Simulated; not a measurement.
# TaN: a Ta vacancy

Aim: put a Ta vacancy into a supercell of TaN, relax it, and see where its spin, its levels and any extra charge sit.

Program: an electronic-structure code. Level of theory: DFT PBE, scalar-relativistic, plane waves, PAW. These are calculated values, not measurements.

**1. The starting structure**

The structure is cubic, space group Fm-3m (No. 225). The conventional cell has a = 4.358 Å, b = 4.358 Å, c = 4.358 Å, α = 90.00°, β = 90.00°, γ = 90.00°. Ta (site symmetry m-3m) has 6 N at 2.18 Å as nearest neighbours. N (site symmetry m-3m) has 6 Ta at 2.18 Å as nearest neighbours.

As a file:

```
CELL_PARAMETERS angstrom
0.00000 6.53700 6.53700
6.53700 0.00000 6.53700
6.53700 6.53700 0.00000
ATOMIC_POSITIONS crystal
Ta 0.16667 0.16667 0.16667
Ta 0.16667 0.16667 0.50000
Ta 0.16667 0.16667 0.83333
Ta 0.16667 0.50000 0.16667
Ta 0.16667 0.50000 0.50000
Ta 0.16667 0.50000 0.83333
Ta 0.16667 0.83333 0.16667
Ta 0.16667 0.83333 0.50000
Ta 0.16667 0.83333 0.83333
Ta 0.50000 0.16667 0.16667
Ta 0.50000 0.16667 0.50000
Ta 0.50000 0.16667 0.83333
Ta 0.50000 0.50000 0.16667
Ta 0.50000 0.50000 0.50000
Ta 0.50000 0.50000 0.83333
Ta 0.50000 0.83333 0.16667
Ta 0.50000 0.83333 0.50000
Ta 0.50000 0.83333 0.83333
Ta 0.83333 0.16667 0.16667
Ta 0.83333 0.16667 0.50000
Ta 0.83333 0.16667 0.83333
Ta 0.83333 0.50000 0.16667
Ta 0.83333 0.50000 0.50000
Ta 0.83333 0.50000 0.83333
Ta 0.83333 0.83333 0.16667
Ta 0.83333 0.83333 0.50000
Ta 0.83333 0.83333 0.83333
N 0.00000 0.00000 0.00000
N 0.00000 0.00000 0.33333
N 0.00000 0.00000 0.66667
N 0.00000 0.33333 0.00000
N 0.00000 0.33333 0.33333
N 0.00000 0.33333 0.66667
N 0.00000 0.66667 0.00000
N 0.00000 0.66667 0.33333
N 0.00000 0.66667 0.66667
N 0.33333 0.00000 0.00000
N 0.33333 0.00000 0.33333
N 0.33333 0.00000 0.66667
N 0.33333 0.33333 0.00000
N 0.33333 0.33333 0.33333
N 0.33333 0.33333 0.66667
N 0.33333 0.66667 0.00000
N 0.33333 0.66667 0.33333
N 0.33333 0.66667 0.66667
N 0.66667 0.00000 0.00000
N 0.66667 0.00000 0.33333
N 0.66667 0.00000 0.66667
N 0.66667 0.33333 0.00000
N 0.66667 0.33333 0.33333
N 0.66667 0.33333 0.66667
N 0.66667 0.66667 0.00000
N 0.66667 0.66667 0.33333
N 0.66667 0.66667 0.66667
```

The runs take a perfect supercell of 54 atoms; the defect goes to fractional position (0.167, 0.167, 0.167).

**2. The perfect supercell**

Input file input.yaml:

```yaml
crystal:
  lattice:
    - [0.0, 6.537, 6.537]
    - [6.537, 0.0, 6.537]
    - [6.537, 6.537, 0.0]
  atoms:
    - { symbol: Ta, position: [0.166667, 0.166667, 0.166667] }
    - { symbol: Ta, position: [0.166667, 0.166667, 0.5] }
    - { symbol: Ta, position: [0.166667, 0.166667, 0.833333] }
    - { symbol: Ta, position: [0.166667, 0.5, 0.166667] }
    - { symbol: Ta, position: [0.166667, 0.5, 0.5] }
    - { symbol: Ta, position: [0.166667, 0.5, 0.833333] }
    - { symbol: Ta, position: [0.166667, 0.833333, 0.166667] }
    - { symbol: Ta, position: [0.166667, 0.833333, 0.5] }
    - { symbol: Ta, position: [0.166667, 0.833333, 0.833333] }
    - { symbol: Ta, position: [0.5, 0.166667, 0.166667] }
    - { symbol: Ta, position: [0.5, 0.166667, 0.5] }
    - { symbol: Ta, position: [0.5, 0.166667, 0.833333] }
    - { symbol: Ta, position: [0.5, 0.5, 0.166667] }
    - { symbol: Ta, position: [0.5, 0.5, 0.5] }
    - { symbol: Ta, position: [0.5, 0.5, 0.833333] }
    - { symbol: Ta, position: [0.5, 0.833333, 0.166667] }
    - { symbol: Ta, position: [0.5, 0.833333, 0.5] }
    - { symbol: Ta, position: [0.5, 0.833333, 0.833333] }
    - { symbol: Ta, position: [0.833333, 0.166667, 0.166667] }
    - { symbol: Ta, position: [0.833333, 0.166667, 0.5] }
    - { symbol: Ta, position: [0.833333, 0.166667, 0.833333] }
    - { symbol: Ta, position: [0.833333, 0.5, 0.166667] }
    - { symbol: Ta, position: [0.833333, 0.5, 0.5] }
    - { symbol: Ta, position: [0.833333, 0.5, 0.833333] }
    - { symbol: Ta, position: [0.833333, 0.833333, 0.166667] }
    - { symbol: Ta, position: [0.833333, 0.833333, 0.5] }
    - { symbol: Ta, position: [0.833333, 0.833333, 0.833333] }
    - { symbol: "N", position: [0.0, 0.0, 0.0] }
    - { symbol: "N", position: [0.0, 0.0, 0.333333] }
    - { symbol: "N", position: [0.0, 0.0, 0.666667] }
    - { symbol: "N", position: [0.0, 0.333333, 0.0] }
    - { symbol: "N", position: [0.0, 0.333333, 0.333333] }
    - { symbol: "N", position: [0.0, 0.333333, 0.666667] }
    - { symbol: "N", position: [0.0, 0.666667, 0.0] }
    - { symbol: "N", position: [0.0, 0.666667, 0.333333] }
    - { symbol: "N", position: [0.0, 0.666667, 0.666667] }
    - { symbol: "N", position: [0.333333, 0.0, 0.0] }
    - { symbol: "N", position: [0.333333, 0.0, 0.333333] }
    - { symbol: "N", position: [0.333333, 0.0, 0.666667] }
    - { symbol: "N", position: [0.333333, 0.333333, 0.0] }
    - { symbol: "N", position: [0.333333, 0.333333, 0.333333] }
    - { symbol: "N", position: [0.333333, 0.333333, 0.666667] }
    - { symbol: "N", position: [0.333333, 0.666667, 0.0] }
    - { symbol: "N", position: [0.333333, 0.666667, 0.333333] }
    - { symbol: "N", position: [0.333333, 0.666667, 0.666667] }
    - { symbol: "N", position: [0.666667, 0.0, 0.0] }
    - { symbol: "N", position: [0.666667, 0.0, 0.333333] }
    - { symbol: "N", position: [0.666667, 0.0, 0.666667] }
    - { symbol: "N", position: [0.666667, 0.333333, 0.0] }
    - { symbol: "N", position: [0.666667, 0.333333, 0.333333] }
    - { symbol: "N", position: [0.666667, 0.333333, 0.666667] }
    - { symbol: "N", position: [0.666667, 0.666667, 0.0] }
    - { symbol: "N", position: [0.666667, 0.666667, 0.333333] }
    - { symbol: "N", position: [0.666667, 0.666667, 0.666667] }
basis:
  ecutwfc: 420
  fft_grid_basis: typed
kpoints:
  mp_grid: { grid: [2, 2, 2] }
hamiltonian:
  xc: pbe
  pseudopotentials: { kind: paw }
scf:
  occupations: { method: gaussian, width: 0.05 }
output:
  forces: true
  stress: false
  eigenvalues: true
  bader: false
  write_density: true
  volumetric_format: npy
```

Run with:

```sh
dft run input.yaml --threads 8 --pin off --max-ram 16384MiB --backend cpu --events-out ev --progress --plain --runs-dir out
```

Log, shortened:

```text
Warning: the atoms were moved onto the symmetric positions of the space group found under crystal.symmetry.tolerance 1.0e-5 (fractional; no operation is sought that the atoms, as they stand in a round, miss by more than twice it, and no atom is moved by as much as it), and the run uses [...]
Warning: RAYON_NUM_THREADS=8 ignored (pool sized by the plan → 8); use --threads N
[...]
Pseudopotentials: kind: paw
Pseudopotential: Ta, paw, valence charge 13, recommended cutoff 420 eV (normal), Ta.paw
Pseudopotential: N, paw, valence charge 5, recommended cutoff 420 eV (normal), N.paw
Functional definition: PBE
[...]
Crystal: 54 atoms, lattice volume = 558.683 Å³
Basis set: ecut = 420 eV, 10969 PW (Γ), exchange–correlation on 128×128×128 points (8 copies of the dense FFT grid, shifted against one another)
[...]
SCF iter   6: F=-278581.066665 eV  HF=-278581.066665 eV  |F-HF|=3.11e-8  |Δ(HF+E_count)|=   8.92e-8  Δρ=3.36e-6  dr2=3.99e-8  ethr=2.06e-11  ⟨swp⟩=9.3  Hψ=3150  notcnv=0
[...]
SCF converged after 6 iterations
Free energy (F): -278581.066665 eV
[...]
E sigma→0 (E₀):  -278581.036854 eV
Entropy (-TS):   -0.059623 eV (-1.104 meV/atom)
Fermi energy:    22.418574 eV
[...]
--- Forces (eV/Å), atoms counted from 1 ---
  atom   1  Ta     0.00000000    -0.00000000    -0.00000000
  atom   2  Ta     0.00000000    -0.00000000    -0.00000000
  atom   3  Ta     0.00000000    -0.00000000     0.00000000
  atom   4  Ta     0.00000000     0.00000000     0.00000000
  atom   5  Ta     0.00000000     0.00000000     0.00000000
  atom   6  Ta     0.00000000     0.00000000     0.00000000
  atom   7  Ta     0.00000000     0.00000000    -0.00000000
  atom   8  Ta     0.00000000     0.00000000     0.00000000
[...]
--- Band table (eV) ---
[...]
```

It took 7.7 s on 8 threads of Arm Neoverse N1, shared host; peak memory 2.5 GiB.

**3. Relaxing the defect cell**


Input file input.yaml:

```yaml
crystal:
  lattice:
    - [0.0, 6.537, 6.537]
    - [6.537, 0.0, 6.537]
    - [6.537, 6.537, 0.0]
  atoms:
    - { symbol: Ta, position: [0.1713864917, 0.1665875862, 0.4958763013] }
    - { symbol: Ta, position: [0.16649915, 0.1652347976, 0.8365970499] }
    - { symbol: Ta, position: [0.1676876819, 0.4993785538, 0.1671457413] }
    - { symbol: Ta, position: [0.166667, 0.5, 0.5] }
    - { symbol: Ta, position: [0.161225444, 0.506337515, 0.8261469116] }
    - { symbol: Ta, position: [0.1724087296, 0.8307310096, 0.1653384114] }
    - { symbol: Ta, position: [0.1668484415, 0.8312113702, 0.5024211826] }
    - { symbol: Ta, position: [0.166667, 0.833333, 0.833333] }
    - { symbol: Ta, position: [0.5017029928, 0.167238512, 0.1648807551] }
    - { symbol: Ta, position: [0.5, 0.166667, 0.5] }
    - { symbol: Ta, position: [0.4980611261, 0.1641298402, 0.836770289] }
    - { symbol: Ta, position: [0.5, 0.5, 0.166667] }
    - { symbol: Ta, position: [0.5, 0.5, 0.5] }
    - { symbol: Ta, position: [0.5, 0.5, 0.833333] }
    - { symbol: Ta, position: [0.5015067714, 0.8346872421, 0.1685610081] }
    - { symbol: Ta, position: [0.5, 0.833333, 0.5] }
    - { symbol: Ta, position: [0.5, 0.833333, 0.833333] }
    - { symbol: Ta, position: [0.8313765748, 0.1665555781, 0.1685184267] }
    - { symbol: Ta, position: [0.8312539284, 0.1703072884, 0.4997029135] }
    - { symbol: Ta, position: [0.833333, 0.166667, 0.833333] }
    - { symbol: Ta, position: [0.8325071129, 0.5058602964, 0.1600627327] }
    - { symbol: Ta, position: [0.833333, 0.5, 0.5] }
    - { symbol: Ta, position: [0.833333, 0.5, 0.833333] }
    - { symbol: Ta, position: [0.833333, 0.833333, 0.166667] }
    - { symbol: Ta, position: [0.833333, 0.833333, 0.5] }
    - { symbol: Ta, position: [0.833333, 0.833333, 0.833333] }
    - { symbol: "N", position: [0.0, 0.0, 0.0] }
    - { symbol: "N", position: [-0.000425733, 0.0016662529, 0.3289276375], spin: 0.5 }
    - { symbol: "N", position: [0.0, 0.0, 0.666667] }
    - { symbol: "N", position: [0.0015226462, 0.3362300759, 0.0001103382], spin: 0.5 }
    - { symbol: "N", position: [-0.0024638927, 0.3313236205, 0.3376349107], spin: 0.5 }
    - { symbol: "N", position: [0.0, 0.333333, 0.666667] }
    - { symbol: "N", position: [0.0, 0.666667, 0.0] }
    - { symbol: "N", position: [0.0, 0.666667, 0.333333] }
    - { symbol: "N", position: [0.0, 0.666667, 0.666667] }
    - { symbol: "N", position: [0.3367260612, -0.0061546447, -0.0008286006], spin: 0.5 }
    - { symbol: "N", position: [0.3328084884, 0.0006331246, 0.3364671338], spin: 0.5 }
    - { symbol: "N", position: [0.333333, 0.0, 0.666667] }
    - { symbol: "N", position: [0.3361452491, 0.3375772592, -0.0072522326], spin: 0.5 }
    - { symbol: "N", position: [0.333333, 0.333333, 0.333333] }
    - { symbol: "N", position: [0.333333, 0.333333, 0.666667] }
    - { symbol: "N", position: [0.333333, 0.666667, 0.0] }
    - { symbol: "N", position: [0.333333, 0.666667, 0.333333] }
    - { symbol: "N", position: [0.333333, 0.666667, 0.666667] }
    - { symbol: "N", position: [0.666667, 0.0, 0.0] }
    - { symbol: "N", position: [0.666667, 0.0, 0.333333] }
    - { symbol: "N", position: [0.666667, 0.0, 0.666667] }
    - { symbol: "N", position: [0.666667, 0.333333, 0.0] }
    - { symbol: "N", position: [0.666667, 0.333333, 0.333333] }
    - { symbol: "N", position: [0.666667, 0.333333, 0.666667] }
    - { symbol: "N", position: [0.666667, 0.666667, 0.0] }
    - { symbol: "N", position: [0.666667, 0.666667, 0.333333] }
    - { symbol: "N", position: [0.666667, 0.666667, 0.666667] }
magnetization:
  spin_polarized: true
basis:
  ecutwfc: 420
  fft_grid_basis: typed
kpoints:
  mp_grid: { grid: [2, 2, 2] }
hamiltonian:
  xc: pbe
  pseudopotentials: { kind: paw }
scf:
  occupations: { method: gaussian, width: 0.05 }
output:
  forces: true
  stress: false
  eigenvalues: false
  bader: false
  write_density: false
  volumetric_format: npy
  populations: true
relax:
  adjacent_minimum: "off"
  max_steps: 30
  f_tol: 0.05
```

Run with:

```sh
dft run input.yaml --threads 8 --pin off --max-ram 16384MiB --backend cpu --events-out ev --progress --plain --runs-dir out
```

Log:

```text
settings of this run that can trade accuracy for cost: output.eigenvalues: false. Do not mix this run's numbers with those of runs without the same settings; the input reference describes each key
Warning: RAYON_NUM_THREADS=8 ignored (pool sized by the plan → 8); use --threads N
Engine: dft, aarch64-unknown-linux-gnu
[... 4 set-up lines as earlier in the session ...]
  parameter kappa = 0.804
  parameter beta = 0.06672455060314922
  exchange = pbe_x(kappa = kappa, mu = beta*pi^2/3)
  correlation = pbe_c(beta = beta)
Crystal: 53 atoms, lattice volume = 558.683 Å³
Basis set: ecut = 420 eV, 10969 PW (Γ), exchange–correlation on 128×128×128 points (8 copies of the dense FFT grid, shifted against one another)
Bands: 291, of which v1, the nominal top of the filled ones, is band 237 counted from 1 (236 counted from 0)
Symmetry: 1 space group operations
Space group: P1 (ITA 1), of the structure as read, at distance tolerance 8.2e-5 Å
Magnetic group: BNS 1.1 (UNI 1), of the structure as read, at distance tolerance 8.2e-5 Å
k-points: 8
Non-local potential: Ta, projectors of the file, l = 0: 3, l = 1: 2, l = 2: 2, l = 3: 1
Non-local potential: N, projectors of the file, l = 0: 2, l = 1: 2, l = 2: 1
PAW form: soft (Blöchl's): semilocal exchange-correlation on the pseudo side does not see the compensation charge
PAW one-centre angular grid: Ta, 590 points (default); XC on 64 Gauss nodes
PAW one-centre angular grid: N, 110 points (default); XC on 64 Gauss nodes
Initial density: superposition of atomic densities (chi_scale 0.1, normalization cell, long waves kept (reshape's long-wave potential 0.15 eV rms))
Starting moments: Σ|m| = 3 μB on 6 of 53 sites
Initial wavefunctions: pseudopotential atomic-orbital guess
Functional: x = pbe(κ = 0.804, μ = 0.2195149727645171), c = pbe(β = 0.06672455060314922)
SCF iter   1: F=—  HF=-268636.590556 eV  |F-HF|=—  |Δ(HF+E_count)|=         —  Δρ=3.34e-2 (↑3.34e-2 ↓2.95e-2)  dr2=4.04e1  dr2_m=4.48e-1  M=0.283 μB ∫|m|=0.908 μB  β_m=0.30  ethr=3.10e-3  ⟨swp⟩=6.6  Hψ=17317  notcnv=0  defer=251
Mixer restart at iter 1: flushing history
preconditioner: auto → Kerker (q_TF=auto, 2.654 Å⁻¹)  [metal: Δε(μ)=0.018 eV  Ē_g=10.075 eV  σ=0.050 eV  W_gap=0.20  n_scr=168 (ndim 8)  ℏωp=25.6 eV  f_vac=0.001  D(μ)=16.98/eV (n_scr^D=112)]
spin=Collinear: Kerker preconditioning applied to the charge; magnetization (m = ρ↑ − ρ↓) channel mixes plain (no charge-response kernel on spin).
SCF iter   2: F=—  HF=-268638.185873 eV  |F-HF|=—  |Δ(HF+E_count)|=    1.60e0  Δρ=2.02e-2 (↑2.02e-2 ↓1.93e-2)  dr2=1.47e1  dr2_m=2.73e-1  M=0.287 μB ∫|m|=0.674 μB  β_m=0.50  ethr=3.10e-3  ⟨swp⟩=2.0  Hψ=6906  notcnv=0  defer=601
SCF iter   3: F=—  HF=-268648.206545 eV  |F-HF|=—  |Δ(HF+E_count)|=    1.00e1  Δρ=1.03e-2 (↑7.75e-3 ↓1.03e-2)  dr2=1.62e0  dr2_m=3.99e-2  M=0.355 μB ∫|m|=0.443 μB  β_m=0.75  ethr=3.10e-3  ⟨swp⟩=2.1  Hψ=6329  notcnv=0  defer=700
SCF iter   4: F=—  HF=-268650.292747 eV  |F-HF|=—  |Δ(HF+E_count)|=    2.09e0  Δρ=3.50e-3 (↑3.50e-3 ↓2.95e-3)  dr2=2.00e-1  dr2_m=2.15e-3  M=0.174 μB ∫|m|=0.201 μB  β_m=0.76  ethr=3.42e-4  ⟨swp⟩=3.3  Hψ=8175  notcnv=0  defer=685
SCF iter   5: F=—  HF=-268650.361927 eV  |F-HF|=—  |Δ(HF+E_count)|=         —  Δρ=1.32e-3 (↑1.32e-3 ↓1.14e-3)  dr2=6.55e-2  dr2_m=4.09e-4  M=0.115 μB ∫|m|=0.125 μB  β_m=0.76  ethr=4.23e-5  ⟨swp⟩=2.0  Hψ=6680  notcnv=0  defer=685
Mixer restart at iter 5: flushing history
SCF iter   6: F=—  HF=-268650.388028 eV  |F-HF|=—  |Δ(HF+E_count)|=   2.61e-2  Δρ=6.67e-4 (↑6.67e-4 ↓6.14e-4)  dr2=3.35e-2  dr2_m=9.85e-5  M=0.081 μB ∫|m|=0.085 μB  β_m=0.88  ethr=1.39e-5  ⟨swp⟩=2.0  Hψ=6502  notcnv=0  defer=685
SCF iter   7: F=—  HF=-268650.390824 eV  |F-HF|=—  |Δ(HF+E_count)|=   2.80e-3  Δρ=4.72e-4 (↑4.61e-4 ↓4.72e-4)  dr2=1.59e-2  dr2_m=4.61e-6  M=0.039 μB ∫|m|=0.039 μB  β_m=0.89  ethr=7.08e-6  ⟨swp⟩=2.0  Hψ=6562  notcnv=0  defer=685
[... 124 lines left out ...]
    - { symbol: Ta, position: [0.8293211304078033, 0.821528751165984, 0.8531764475781034] }
    - { symbol: N, position: [0.0036735661229459135, -0.019410299361017645, 0.006052966042548752] }
    - { symbol: N, position: [0.016247094150710004, 0.016265628987948852, 0.31732051489278323] }
    - { symbol: N, position: [-0.02017936277626107, 0.004638319770079134, 0.6755249621244619] }
    - { symbol: N, position: [0.0051469295697379736, 0.32746711742785095, 0.012485044672917861] }
    - { symbol: N, position: [-0.008608472065580769, 0.34219341197935216, 0.34034349247882967] }
    - { symbol: N, position: [0.019890751048010746, 0.3400117084475546, 0.6488826919240884] }
    - { symbol: N, position: [0.019633731156884937, 0.669337319057531, -0.0038759105954585538] }
    - { symbol: N, position: [-0.016153761637385078, 0.6710498572152988, 0.3293495869699082] }
    - { symbol: N, position: [1.2123786018836125e-5, 0.6641168741828671, 0.6655956949527781] }
    - { symbol: N, position: [0.3422409712315526, -0.008993916212317488, -0.007034530202380651] }
    - { symbol: N, position: [0.32692515578472753, 0.0052535882223048724, 0.3217123944358749] }
    - { symbol: N, position: [0.3404693612495826, 0.019126776505742682, 0.6586847287131958] }
    - { symbol: N, position: [0.3337089587923172, 0.33401591425175325, -0.000588317925321824] }
    - { symbol: N, position: [0.3417096095781452, 0.31003010633735373, 0.3454886371425101] }
    - { symbol: N, position: [0.30993863510646774, 0.3417980184662967, 0.6690295608509471] }
    - { symbol: N, position: [0.32023096385128214, 0.6751159366018327, -0.0024146264717649357] }
    - { symbol: N, position: [0.3443042855660796, 0.6754254388911807, 0.3381676840325154] }
    - { symbol: N, position: [0.3326592399239211, 0.6517979064013729, 0.6661972718202787] }
    - { symbol: N, position: [0.6694956102969624, 0.019523054054370936, -0.018591107350887537] }
    - { symbol: N, position: [0.6638858755179352, 7.490734086879058e-5, 0.3365229827800837] }
    - { symbol: N, position: [0.6705465301276248, -0.01574767511050973, 0.682101705050995] }
    - { symbol: N, position: [0.6523979786071832, 0.33188554801847525, 0.015781003434981122] }
    - { symbol: N, position: [0.6756288315881172, 0.34466717199042285, 0.3079942839042821] }
    - { symbol: N, position: [0.6739071791567777, 0.3212655320306787, 0.6737919021136417] }
    - { symbol: N, position: [0.6548100468620913, 0.6605557478643215, 0.002195953477234891] }
    - { symbol: N, position: [0.660432655512558, 0.6542640881017948, 0.34938252232535305] }
    - { symbol: N, position: [0.6762133501941154, 0.6760026174475113, 0.6570083602763538] }
--- Löwdin populations: 53 sites ---
  site symbol       q [e]    m [muB]
     0     Ta     12.1542     0.0000
     1     Ta     12.1531     0.0000
     2     Ta     12.1329     0.0000
     3     Ta     12.2359    -0.0000
     4     Ta     12.0694     0.0000
     5     Ta     12.1900     0.0000
     6     Ta     12.1633    -0.0000
     7     Ta     12.2327     0.0000
     8     Ta     12.0677     0.0000
     9     Ta     12.2359    -0.0000
    10     Ta     12.1330     0.0000
    11     Ta     12.2207    -0.0000
    12     Ta     12.2174     0.0000
    13     Ta     12.2803    -0.0000
    14     Ta     12.1824     0.0000
    15     Ta     12.2922     0.0000
    16     Ta     12.0985     0.0000
    17     Ta     12.1633     0.0000
    18     Ta     12.1899     0.0000
    19     Ta     12.2287    -0.0000
    20     Ta     12.1811     0.0000
    21     Ta     12.1016     0.0000
    22     Ta     12.2928    -0.0000
    23     Ta     12.2113    -0.0000
    24     Ta     12.2242    -0.0000
    25     Ta     12.2132     0.0000
    26      N      5.7197    -0.0000
    27      N      5.6121     0.0000
    28      N      5.7173    -0.0000
    29      N      5.6368    -0.0000
    30      N      5.7675    -0.0000
    31      N      5.6945    -0.0000
    32      N      5.6966    -0.0000
    33      N      5.7195    -0.0000
    34      N      5.7658    -0.0000
    35      N      5.7660    -0.0000
    36      N      5.6358     0.0000
    37      N      5.6965     0.0000
    38      N      5.7251    -0.0000
    39      N      5.6979     0.0000
    40      N      5.6979     0.0000
    41      N      5.6940     0.0000
    42      N      5.7091     0.0000
    43      N      5.7344     0.0000
    44      N      5.6979     0.0000
    45      N      5.7661    -0.0000
    46      N      5.7217    -0.0000
    47      N      5.7347     0.0000
    48      N      5.7066     0.0000
    49      N      5.6952    -0.0000
    50      N      5.7250    -0.0000
    51      N      5.7257    -0.0000
    52      N      5.7034     0.0000
  spilling = 0.004168 (of n_electrons = 473.000000)
settings of this run that can trade accuracy for cost: output.eigenvalues: false. Do not mix this run's numbers with those of runs without the same settings; the input reference describes each key
```

It took 13 min on 8 threads of Arm Neoverse N1, shared host; peak memory 6.1 GiB.

```
step  energy from step 1 (eV)  largest force component (eV/Å)
   1                    0.000                           1.336
   2                   -0.674                           0.415
   3                   -1.323                           0.890
   4                   -1.591                           1.305
   5                   -2.177                           0.529
   6                   -2.184                           0.655
   7                   -2.008                           1.611
   8                   -2.494                           0.303
   9                   -2.399                           0.871
  10                   -2.560                           0.128
  11                   -2.563                           0.227
  12                   -2.583                           0.046
  13                   -2.583                           0.047
```

[end of part 1 of 3]
